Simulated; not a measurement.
# Tl3Cu: a listed cell, distorted in several ways, part 2 of 2

Aim: see how energy, forces, stress and gap of Tl3Cu answer to swapped elements, distortions that keep the symmetry. Nothing is relaxed unless a step says so.

DFT PBE, scalar-relativistic, plane waves, PAW. Earlier steps stand in the parts before.

## Step 7: One element swapped, cell strained: Cu → Fe

Contents of input.yaml:

```yaml
crystal:
  lattice:
    - [4.6412901821, 0.0, 0.0]
    - [0.0, 4.6412901821, 0.0]
    - [0.0, 0.0, 4.6412901821]
  atoms:
    - { symbol: Tl, position: [0.0, 0.5, 0.5] }
    - { symbol: Tl, position: [0.5, 0.0, 0.5] }
    - { symbol: Tl, position: [0.5, 0.5, 0.0] }
    - { symbol: Fe, position: [0.0, 0.0, 0.0], spin: 3.54 }
basis:
  ecutwfc: 420
kpoints:
  mp_grid: { grid: [10, 10, 10] }
hamiltonian:
  xc: pbe
scf:
  occupations: { method: gaussian, width: 0.1 }
output:
  forces: true
  stress: true
  eigenvalues: true
  populations: true
  write_density: true
  write_potential: true
  elf: true
  volumetric_format: npy
magnetization:
  spin_polarized: true
```

On the command line:

```console
$ dft run input.yaml --threads 1 --pin off --max-ram 1331MiB --backend cpu --events-out ev --progress --plain --runs-dir out
```

Log:

```text
Warning: RAYON_NUM_THREADS=1 ignored (pool sized by the plan → 1); use --threads N
Engine: dft, aarch64-unknown-linux-gnu
Pseudopotentials: kind: paw
Pseudopotential: Tl, paw, valence charge 13, recommended cutoff 420 eV (normal), Tl.paw
Pseudopotential: Fe, paw, valence charge 16, recommended cutoff 420 eV (normal), Fe.paw
Functional definition: PBE
  parameter kappa = 0.804
  parameter beta = 0.06672455060314922
  exchange = pbe_x(kappa = kappa, mu = beta*pi^2/3)
  correlation = pbe_c(beta = beta)
Crystal: 4 atoms, lattice volume = 99.981 Å³
Basis set: ecut = 420 eV, 1935 PW (Γ), exchange–correlation on 64×64×64 points (8 copies of the dense FFT grid, shifted against one another)
Bands: 36, of which v1, the nominal top of the filled ones, is band 28 counted from 1 (27 counted from 0)
Symmetry: 48 space group operations
Space group: Pm-3m (ITA 221), of the structure as read, at distance tolerance 4.6e-5 Å
Magnetic group: BNS 221.92 (UNI 1594), of the structure as read, at distance tolerance 4.6e-5 Å
k-points: 56 of 1000
Non-local potential: Tl, projectors of the file, l = 0: 2, l = 1: 2, l = 2: 2, l = 3: 1
Non-local potential: Fe, projectors of the file, l = 0: 3, l = 1: 2, l = 2: 3, l = 3: 1
PAW form: soft (Blöchl's): semilocal exchange-correlation on the pseudo side does not see the compensation charge
PAW one-centre angular grid: Tl, 590 points (default); XC on 64 Gauss nodes
PAW one-centre angular grid: Fe, 590 points (default); XC on 64 Gauss nodes
Initial density: superposition of atomic densities (chi_scale 0.1, normalization cell)
Starting moments: Σ|m| = 3.54 μB on 1 of 4 sites
Initial wavefunctions: pseudopotential atomic-orbital guess
Functional: x = pbe(κ = 0.804, μ = 0.2195149727645171), c = pbe(β = 0.06672455060314922)
iter 1 solved again at ethr=1.61e-3 eV; its pass at ethr=3.10e-3 eV (dr2=8.84e-1 eV) is discarded
SCF iter   1: F=—  HF=-38810.068601 eV  |F-HF|=—  |Δ(HF+E_count)|=         —  Δρ=1.51e-2 (↑1.13e-2 ↓1.51e-2)  dr2=8.90e-1  dr2_m=1.22e-2  M=3.219 μB ∫|m|=3.477 μB  β_m=0.30  ethr=1.61e-3  ⟨swp⟩=1.0  Hψ=20810  notcnv=0
Mixer restart at iter 1: flushing history
preconditioner: auto → Kerker (q_TF=auto, 2.470 Å⁻¹)  [metal: Δε(μ)=0.006 eV  Ē_g=11.459 eV  σ=0.100 eV  W_gap=0.03  n_scr=26 (ndim 8)  ℏωp=25.5 eV  f_vac=0.000  D(μ)=5.68/eV (n_scr^D=56)]
spin=Collinear: Kerker preconditioning applied to the charge; magnetization (m = ρ↑ − ρ↓) channel mixes plain (no charge-response kernel on spin).
SCF iter   2: F=—  HF=-38810.334442 eV  |F-HF|=—  |Δ(HF+E_count)|=   2.66e-1  Δρ=9.76e-3 (↑5.63e-3 ↓9.76e-3)  dr2=3.44e-1  dr2_m=1.04e-2  M=3.212 μB ∫|m|=3.497 μB  β_m=0.46  ethr=1.61e-3  ⟨swp⟩=2.0  Hψ=5482  notcnv=0
SCF iter   3: F=—  HF=-38810.512866 eV  |F-HF|=—  |Δ(HF+E_count)|=   1.78e-1  Δρ=9.56e-3 (↑2.97e-3 ↓9.56e-3)  dr2=1.83e-1  dr2_m=2.03e-2  M=3.103 μB ∫|m|=3.437 μB  β_m=0.59  ethr=6.26e-4  ⟨swp⟩=3.0  Hψ=8139  notcnv=0  defer=214
SCF iter   4: F=—  HF=-38810.562810 eV  |F-HF|=—  |Δ(HF+E_count)|=   4.99e-2  Δρ=3.59e-3 (↑3.17e-3 ↓3.59e-3)  dr2=1.42e-2  dr2_m=5.72e-3  M=3.048 μB ∫|m|=3.414 μB  β_m=0.76  ethr=3.34e-4  ⟨swp⟩=3.0  Hψ=7717  notcnv=0  defer=217
SCF iter   5: F=—  HF=-38810.566733 eV  |F-HF|=—  |Δ(HF+E_count)|=   3.92e-3  Δρ=4.23e-3 (↑8.37e-4 ↓4.23e-3)  dr2=2.21e-2  dr2_m=3.23e-3  M=3.104 μB ∫|m|=3.452 μB  β_m=0.76  ethr=2.58e-5  ⟨swp⟩=2.1  Hψ=7376  notcnv=0  defer=209
SCF iter   6: F=—  HF=-38810.573850 eV  |F-HF|=—  |Δ(HF+E_count)|=   7.12e-3  Δρ=1.20e-3 (↑2.00e-4 ↓1.20e-3)  dr2=8.38e-4  dr2_m=2.91e-4  M=3.112 μB ∫|m|=3.455 μB  β_m=0.88  ethr=2.58e-5  ⟨swp⟩=2.0  Hψ=6309  notcnv=0  defer=210
SCF iter   7: F=—  HF=-38810.574653 eV  |F-HF|=—  |Δ(HF+E_count)|=   8.02e-4  Δρ=5.85e-4 (↑9.33e-5 ↓5.85e-4)  dr2=2.22e-4  dr2_m=7.63e-5  M=3.111 μB ∫|m|=3.448 μB  β_m=0.94  ethr=1.52e-6  ⟨swp⟩=2.0  Hψ=7405  notcnv=0  defer=211
SCF iter   8: F=—  HF=-38810.574707 eV  |F-HF|=—  |Δ(HF+E_count)|=   5.46e-5  Δρ=1.70e-4 (↑4.36e-5 ↓1.70e-4)  dr2=9.84e-6  dr2_m=8.12e-6  M=3.113 μB ∫|m|=3.447 μB  β_m=0.97  ethr=4.03e-7  ⟨swp⟩=1.9  Hψ=5620  notcnv=0  defer=210
SCF iter   9: F=—  HF=-38810.574722 eV  |F-HF|=—  |Δ(HF+E_count)|=   1.44e-5  Δρ=7.71e-5 (↑1.79e-5 ↓7.71e-5)  dr2=3.64e-6  dr2_m=1.87e-6  M=3.112 μB ∫|m|=3.445 μB  β_m=0.99  ethr=1.79e-8  ⟨swp⟩=2.0  Hψ=7199  notcnv=0  defer=210
SCF iter  10: F=—  HF=-38810.574723 eV  |F-HF|=—  |Δ(HF+E_count)|=   1.63e-6  Δρ=5.63e-6 (↑2.40e-6 ↓5.63e-6)  dr2=3.85e-8  dr2_m=6.53e-9  M=3.112 μB ∫|m|=3.445 μB  β_m=0.99  ethr=6.63e-9  ⟨swp⟩=2.0  Hψ=7049  notcnv=0  defer=210
SCF iter  11: F=—  HF=-38810.574723 eV  |F-HF|=—  |Δ(HF+E_count)|=   2.45e-8  Δρ=7.45e-6 (↑3.66e-6 ↓7.45e-6)  dr2=1.15e-7  dr2_m=4.20e-9  M=3.112 μB ∫|m|=3.445 μB  β_m=0.99  ethr=6.99e-11  ⟨swp⟩=2.0  Hψ=7231  notcnv=0  defer=210
SCF iter  12: F=—  HF=-38810.574723 eV  |F-HF|=—  |Δ(HF+E_count)|=   1.15e-8  Δρ=3.30e-6 (↑1.01e-6 ↓3.30e-6)  dr2=1.77e-8  dr2_m=1.36e-9  M=3.112 μB ∫|m|=3.445 μB  β_m=0.96  ethr=6.99e-11  ⟨swp⟩=2.0  Hψ=7181  notcnv=0  defer=210
SCF iter  13: F=-38810.574723 eV  HF=-38810.574723 eV  |F-HF|=1.32e-8  |Δ(HF+E_count)|=   1.06e-9  Δρ=2.92e-6 (↑6.52e-7 ↓2.92e-6)  dr2=1.39e-8  dr2_m=1.28e-9  M=3.112 μB ∫|m|=3.445 μB  ethr=3.23e-11  ⟨swp⟩=9.9  Hψ=22492  notcnv=0
SCF 1 converged in 13 iterations: F = -38810.574723 eV  dr2 = 1.39e-8
SCF converged after 13 iterations
Magnetization: 3.1123 μB (29.0561 up, 25.9439 down)
Absolute magnetization: 3.4426 μB (∫|ρ↑−ρ↓|, with the PAW one-centre terms)
Spin contamination: 0.2330 ħ² per cell (⟨S²⟩ above its minimum at these occupations)
Per-site moments (μB) at R_I (Å): [(-0.014444207261136037, 1.3537787015022005), (-0.014444207261136226, 1.3537787015022005), (-0.01444420726113638, 1.3537787015022005), (3.2024852463049047, 1.3537787015022005)]
Free energy (F): -38810.574723 eV
Harris-Foulkes:  -38810.574723 eV  (|F-HF|=1.32e-8)
Internal energy: -38810.553815 eV  (E = F + TS)
E sigma→0 (E₀):  -38810.564269 eV
Entropy (-TS):   -0.020908 eV (-5.227 meV/atom)
Fermi energy:    11.158275 eV
--- Per-component energies (eV) ---
  E_band       = -284.675484
  E_kinetic    = 1346.604350
  E_local      = -5417.732665  (includes V_loc(G=0)·N_el)
  E_nonlocal   = 1181.668104
  E_hartree    = 2154.478735
  E_xc         = -805.435956
  E_vxc        = -572.297587  (∫ρ·V_xc dr)
  E_paw        = -31867.859638  (= ΣΔE_a)
  E_vpaw       = -1131.883531  (= ΣTr[D̂ρ^β])
  E_aug_tail   = 0.001029  (compensation charges beyond the density's cutoff)
  E_ewald      = -5402.277773
  E_smearing   = -0.020908  (= −TS)
  E_closure    = -0.000000  (closes the sum)
  Σ components = -38810.574723   (vs F -38810.574723, Δ=0.00e0)
--- Forces (eV/Å), atoms counted from 1 ---
  atom   1  Tl     0.00000000    -0.00000000     0.00000000
  atom   2  Tl    -0.00000000    -0.00000000     0.00000000
  atom   3  Tl     0.00000000     0.00000000     0.00000000
  atom   4  Fe    -0.00000000     0.00000000     0.00000000
  max |Σ_I F_I| component: 6.21e-29 eV/Å
--- Stress (GPa, compression-positive) ---
        0.607704      -0.000000       0.000000
       -0.000000       0.607704       0.000000
        0.000000       0.000000       0.607704
  P = ⅓ Tr σ = 0.6077 GPa (6.077 kbar)
--- Band table (eV; the first three rows and the last of 112) ---
  k-point 0 ↑: bands = ["-77.7583", "-43.8326", "-43.8326", "-43.8326", "-0.9924", "-0.8934", "-0.8934", "-0.8934", "-0.5957", "-0.5957", "-0.2158", "-0.2158", "-0.2158", "-0.0730", "-0.0730", "0.1648", "0.2259", "0.2259", "0.2259", "1.0883", "7.3091", "7.3091", "8.5960", "8.5960", "8.5960", "9.0334", "9.0334", "9.6037", "9.6037", "9.6037", "12.0584", "16.0442", "16.0442", "16.0442", "16.5136", "16.5136"]
  k-point 1 ↑: bands = ["-77.7583", "-43.8327", "-43.8326", "-43.8326", "-0.9712", "-0.8885", "-0.8721", "-0.8721", "-0.5903", "-0.5773", "-0.2210", "-0.2172", "-0.2172", "-0.0888", "-0.0724", "0.1509", "0.1933", "0.1933", "0.2260", "1.1615", "6.9471", "7.3435", "8.5353", "8.5448", "8.5448", "8.5952", "8.9921", "9.7553", "9.7553", "10.2601", "12.4226", "15.7202", "15.8462", "15.8462", "16.1546", "16.4899"]
  k-point 2 ↑: bands = ["-77.7583", "-43.8327", "-43.8326", "-43.8326", "-0.9113", "-0.8753", "-0.8095", "-0.8095", "-0.5765", "-0.5252", "-0.2350", "-0.2218", "-0.2218", "-0.1356", "-0.0712", "0.1024", "0.1024", "0.1110", "0.2260", "1.3836", "6.0270", "7.4454", "8.2971", "8.4454", "8.4454", "8.5931", "8.8705", "10.1517", "10.1517", "10.7718", "13.5402", "15.0953", "15.1315", "15.1315", "15.4427", "16.7473"]
  k-point 55 ↓: bands = ["-74.3717", "-40.5130", "-40.5130", "-40.5130", "-0.7815", "-0.7815", "-0.7815", "-0.6993", "-0.5449", "-0.5449", "-0.5449", "-0.2113", "-0.2113", "-0.2113", "-0.1122", "-0.1122", "0.1593", "0.1593", "0.1593", "5.7473", "5.7473", "5.7473", "7.7768", "8.5920", "8.5920", "8.5920", "11.3570", "11.4553", "11.4553", "11.4553", "11.7005", "11.7005", "20.4453", "20.4453", "20.9170", "20.9170"]
--- Löwdin populations: 4 sites ---
  site symbol       q [e]    m [muB]
     0     Tl     13.2251    -0.0394
     1     Tl     13.2251    -0.0394
     2     Tl     13.2251    -0.0394
     3     Fe     15.2003     3.2273
  spilling = 0.002263 (of n_electrons = 55.000000)
```

It took 51 s on 1 thread of an Arm CPU, shared host; peak memory 0.54 GiB.

Per atom:

| atom | moment in the atom's sphere (μB) | Löwdin electrons |
| --- | --- | --- |
| Tl1 | -0.01 | 13.23 |
| Tl2 | -0.01 | 13.23 |
| Tl3 | -0.01 | 13.23 |
| Fe4 | 3.20 | 15.20 |

Density in a lattice plane of the grid's cell (edges 4.64 and 4.64 Å, at 0.000 of the third edge), which holds Tl and Fe.

Ten even steps from ' ' (0.05 e/Å³) to '@' (35.91 e/Å³):
```
**++::                                      ::++
::::..                                      ..::
                                                
                                                
                                                
                                                
                                                
                      ......                    
                    ....::....                  
                    ..::::::..                  
                    ....::....                  
                      ......                    
                                                
                                                
                                                
                                                
                                                
::::..                                      ..::
**++::                                      ::++
@@##--..                                  ..--##
```
Columns run along the first of these edges and rows up along the second, over one cell in 24 and 20 even steps from the bottom left corner. Atoms in the plane (fractional): Tl at (0.50, 0.50), Fe at (0.00, 0.00).

ELF in the same plane.

Values, 12 rows by 12 columns:
```
0.68 0.53 0.20 0.13 0.16 0.14 0.13 0.14 0.16 0.13 0.20 0.53
0.23 0.20 0.15 0.20 0.21 0.22 0.23 0.22 0.21 0.20 0.15 0.20
0.09 0.13 0.20 0.24 0.29 0.32 0.33 0.32 0.29 0.24 0.20 0.13
0.14 0.16 0.21 0.29 0.35 0.40 0.38 0.40 0.35 0.29 0.21 0.16
0.12 0.14 0.22 0.32 0.40 0.16 0.03 0.16 0.40 0.32 0.22 0.14
0.10 0.13 0.23 0.33 0.38 0.03 0.06 0.03 0.38 0.33 0.23 0.13
0.12 0.14 0.22 0.32 0.40 0.16 0.03 0.16 0.40 0.32 0.22 0.14
0.14 0.16 0.21 0.29 0.35 0.40 0.38 0.40 0.35 0.29 0.21 0.16
0.09 0.13 0.20 0.24 0.29 0.32 0.33 0.32 0.29 0.24 0.20 0.13
0.23 0.20 0.15 0.20 0.21 0.22 0.23 0.22 0.21 0.20 0.15 0.20
0.68 0.53 0.20 0.13 0.16 0.14 0.13 0.14 0.16 0.13 0.20 0.53
0.89 0.68 0.23 0.09 0.14 0.12 0.10 0.12 0.14 0.09 0.23 0.68
```
Columns run along the first of these edges and rows up along the second, over one cell in 12 and 12 even steps from the bottom left corner. Atoms in the plane (fractional): Tl at (0.50, 0.50), Fe at (0.00, 0.00).

Both are smooth fields of the valence electrons: close to the nuclei they are not physical.

Spin density (up less down) in a lattice plane of the grid's cell (edges 4.64 and 4.64 Å, at 0.000 of the third edge), which holds Tl and Fe.

Ten even steps from '0' (-0.01 e/Å³) to '9' (7.58 e/Å³):
```
652100000000000000000125
221000000000000000000012
100000000000000000000000
000000000000000000000000
000000000000000000000000
000000000000000000000000
000000000000000000000000
000000000000000000000000
000000000000000000000000
000000000000000000000000
000000000000000000000000
000000000000000000000000
000000000000000000000000
000000000000000000000000
000000000000000000000000
000000000000000000000000
100000000000000000000000
221000000000000000000012
652100000000000000000125
973100000000000000000137
```
Columns run along the first of these edges and rows up along the second, over one cell in 24 and 20 even steps from the bottom left corner. Atoms in the plane (fractional): Tl at (0.50, 0.50), Fe at (0.00, 0.00).

## Step 8: A distortion that keeps the symmetry

The change: strain xx, yy, zz, yz, xz, xy = +1.8, +1.8, +1.8, +0.0, +0.0, +0.0 %.

Contents of input.yaml:

```yaml
crystal:
  lattice:
    - [4.8017152841, 0.0, 0.0]
    - [0.0, 4.8017152841, 0.0]
    - [0.0, 0.0, 4.8017152841]
  atoms:
    - { symbol: Tl, position: [0.0, 0.5, 0.5] }
    - { symbol: Tl, position: [0.5, 0.0, 0.5] }
    - { symbol: Tl, position: [0.5, 0.5, 0.0] }
    - { symbol: Cu, position: [0.0, 0.0, 0.0] }
basis:
  ecutwfc: 420
kpoints:
  mp_grid: { grid: [10, 10, 10] }
hamiltonian:
  xc: pbe
scf:
  occupations: { method: gaussian, width: 0.1 }
output:
  forces: true
  stress: true
  eigenvalues: true
```

On the command line:

```console
$ dft run input.yaml --threads 1 --pin off --max-ram 1331MiB --backend cpu --events-out ev --progress --plain --runs-dir out
```

Log, shortened:

```text
Warning: RAYON_NUM_THREADS=1 ignored (pool sized by the plan → 1); use --threads N
[...]
[... 4 set-up lines as earlier in the session ...]
[...]
Crystal: 4 atoms, lattice volume = 110.711 Å³
Basis set: ecut = 420 eV, 2109 PW (Γ), exchange–correlation on 72×72×72 points (8 copies of the dense FFT grid, shifted against one another)
Bands: 35, of which v1, the nominal top of the filled ones, is band 29 counted from 1 (28 counted from 0)
[... 1 set-up line as earlier in the session ...]
Space group: Pm-3m (ITA 221), of the structure as read, at distance tolerance 4.8e-5 Å
k-points: 56 of 1000
[...]
SCF iter   1: F=—  HF=-40956.405231 eV  |F-HF|=—  |Δ(HF+E_count)|=         —  Δρ=1.44e-3  dr2=3.80e-3  ethr=1.77e-3  ⟨swp⟩=6.6  Hψ=7618  notcnv=0
[...]
SCF iter   7: F=-40956.406148 eV  HF=-40956.406148 eV  |F-HF|=3.07e-8  |Δ(HF+E_count)|=   3.10e-8  Δρ=5.72e-6  dr2=8.53e-8  ethr=1.72e-10  ⟨swp⟩=7.0  Hψ=8160  notcnv=0
[...]
SCF converged after 7 iterations
Free energy (F): -40956.406148 eV
[...]
E sigma→0 (E₀):  -40956.401668 eV
Entropy (-TS):   -0.008959 eV (-2.240 meV/atom)
Fermi energy:    9.418107 eV
[...]
--- Forces (eV/Å), atoms counted from 1 ---
  atom   1  Tl     0.00000000     0.00000000     0.00000000
  atom   2  Tl     0.00000000    -0.00000000    -0.00000000
  atom   3  Tl     0.00000000     0.00000000     0.00000000
  atom   4  Cu    -0.00000000     0.00000000     0.00000000
[...]
--- Stress (GPa, compression-positive) ---
       -1.513943       0.000000       0.000000
        0.000000      -1.513943       0.000000
        0.000000       0.000000      -1.513943
  P = ⅓ Tr σ = -1.5139 GPa (-15.139 kbar)
--- Band table (eV; the first three rows and the last of 56) ---
[...]
```

It took 13 s on 1 thread of an Arm CPU, shared host; peak memory 0.45 GiB.

## Step 9: A distortion that keeps the symmetry

The change: strain xx, yy, zz, yz, xz, xy = +0.8, +0.8, +0.8, +0.0, +0.0, +0.0 %.

Changes to input.yaml since step 8:

```diff
@@ -2,5 +2,5 @@
   lattice:
-    - [4.8017152841, 0.0, 0.0]
-    - [0.0, 4.8017152841, 0.0]
-    - [0.0, 0.0, 4.8017152841]
+    - [4.7544981341, 0.0, 0.0]
+    - [0.0, 4.7544981341, 0.0]
+    - [0.0, 0.0, 4.7544981341]
   atoms:
```

On the command line:

```console
$ dft run input.yaml --threads 1 --pin off --max-ram 1331MiB --backend cpu --events-out ev --progress --plain --runs-dir out
```

Log, shortened:

```text
Warning: RAYON_NUM_THREADS=1 ignored (pool sized by the plan → 1); use --threads N
[...]
[... 4 set-up lines as earlier in the session ...]
[...]
Crystal: 4 atoms, lattice volume = 107.477 Å³
Basis set: ecut = 420 eV, 2103 PW (Γ), exchange–correlation on 64×64×64 points (8 copies of the dense FFT grid, shifted against one another)
Bands: 35, of which v1, the nominal top of the filled ones, is band 29 counted from 1 (28 counted from 0)
[... 2 set-up lines as earlier in the session ...]
k-points: 56 of 1000
[...]
SCF iter   1: F=—  HF=-40956.428275 eV  |F-HF|=—  |Δ(HF+E_count)|=         —  Δρ=1.25e-3  dr2=3.15e-3  ethr=1.77e-3  ⟨swp⟩=6.5  Hψ=7689  notcnv=0
[...]
SCF iter   7: F=-40956.429159 eV  HF=-40956.429159 eV  |F-HF|=3.36e-8  |Δ(HF+E_count)|=   6.77e-9  Δρ=5.31e-6  dr2=6.71e-8  ethr=1.72e-10  ⟨swp⟩=7.0  Hψ=7675  notcnv=0
[...]
SCF converged after 7 iterations
Free energy (F): -40956.429159 eV
[...]
E sigma→0 (E₀):  -40956.424885 eV
Entropy (-TS):   -0.008547 eV (-2.137 meV/atom)
Fermi energy:    9.812041 eV
[...]
--- Forces (eV/Å), atoms counted from 1 ---
  atom   1  Tl     0.00000000    -0.00000000    -0.00000000
  atom   2  Tl     0.00000000    -0.00000000     0.00000000
  atom   3  Tl     0.00000000    -0.00000000    -0.00000000
  atom   4  Cu    -0.00000000     0.00000000    -0.00000000
[...]
--- Stress (GPa, compression-positive) ---
       -0.741587       0.000000       0.000000
        0.000000      -0.741587       0.000000
        0.000000       0.000000      -0.741587
  P = ⅓ Tr σ = -0.7416 GPa (-7.416 kbar)
--- Band table (eV; the first three rows and the last of 56) ---
[...]
```

Run time: 11 s. Hardware: 1 thread of an Arm CPU, shared host; peak memory 0.44 GiB.

## Step 10: All points side by side

What follows sums up all 2 parts.

```
step                                         case  energy (meV/atom)  pressure (GPa)  largest force (eV/Å)  gap on the mesh (eV)
   2              a change within the space group               +0.0            -0.7                  0.00                  0.00
   3         a distortion that keeps the symmetry              +18.3             3.3                  0.00                  0.00
   7  one element swapped, cell strained: Cu → Fe                n/a             0.6                  0.00                  0.00
   8         a distortion that keeps the symmetry               +6.1            -1.5                  0.00                  0.00
   9         a distortion that keeps the symmetry               +0.3            -0.7                  0.00                  0.00
```

Energies are counted from step 2, with the smearing taken to zero. Other atoms or functionals have another zero of energy (n/a). A gap of 0.00 means none on the mesh at this level.

The distorted cells of the listed formula and level show no gap on the mesh. The runs treat Tl without spin-orbit coupling.
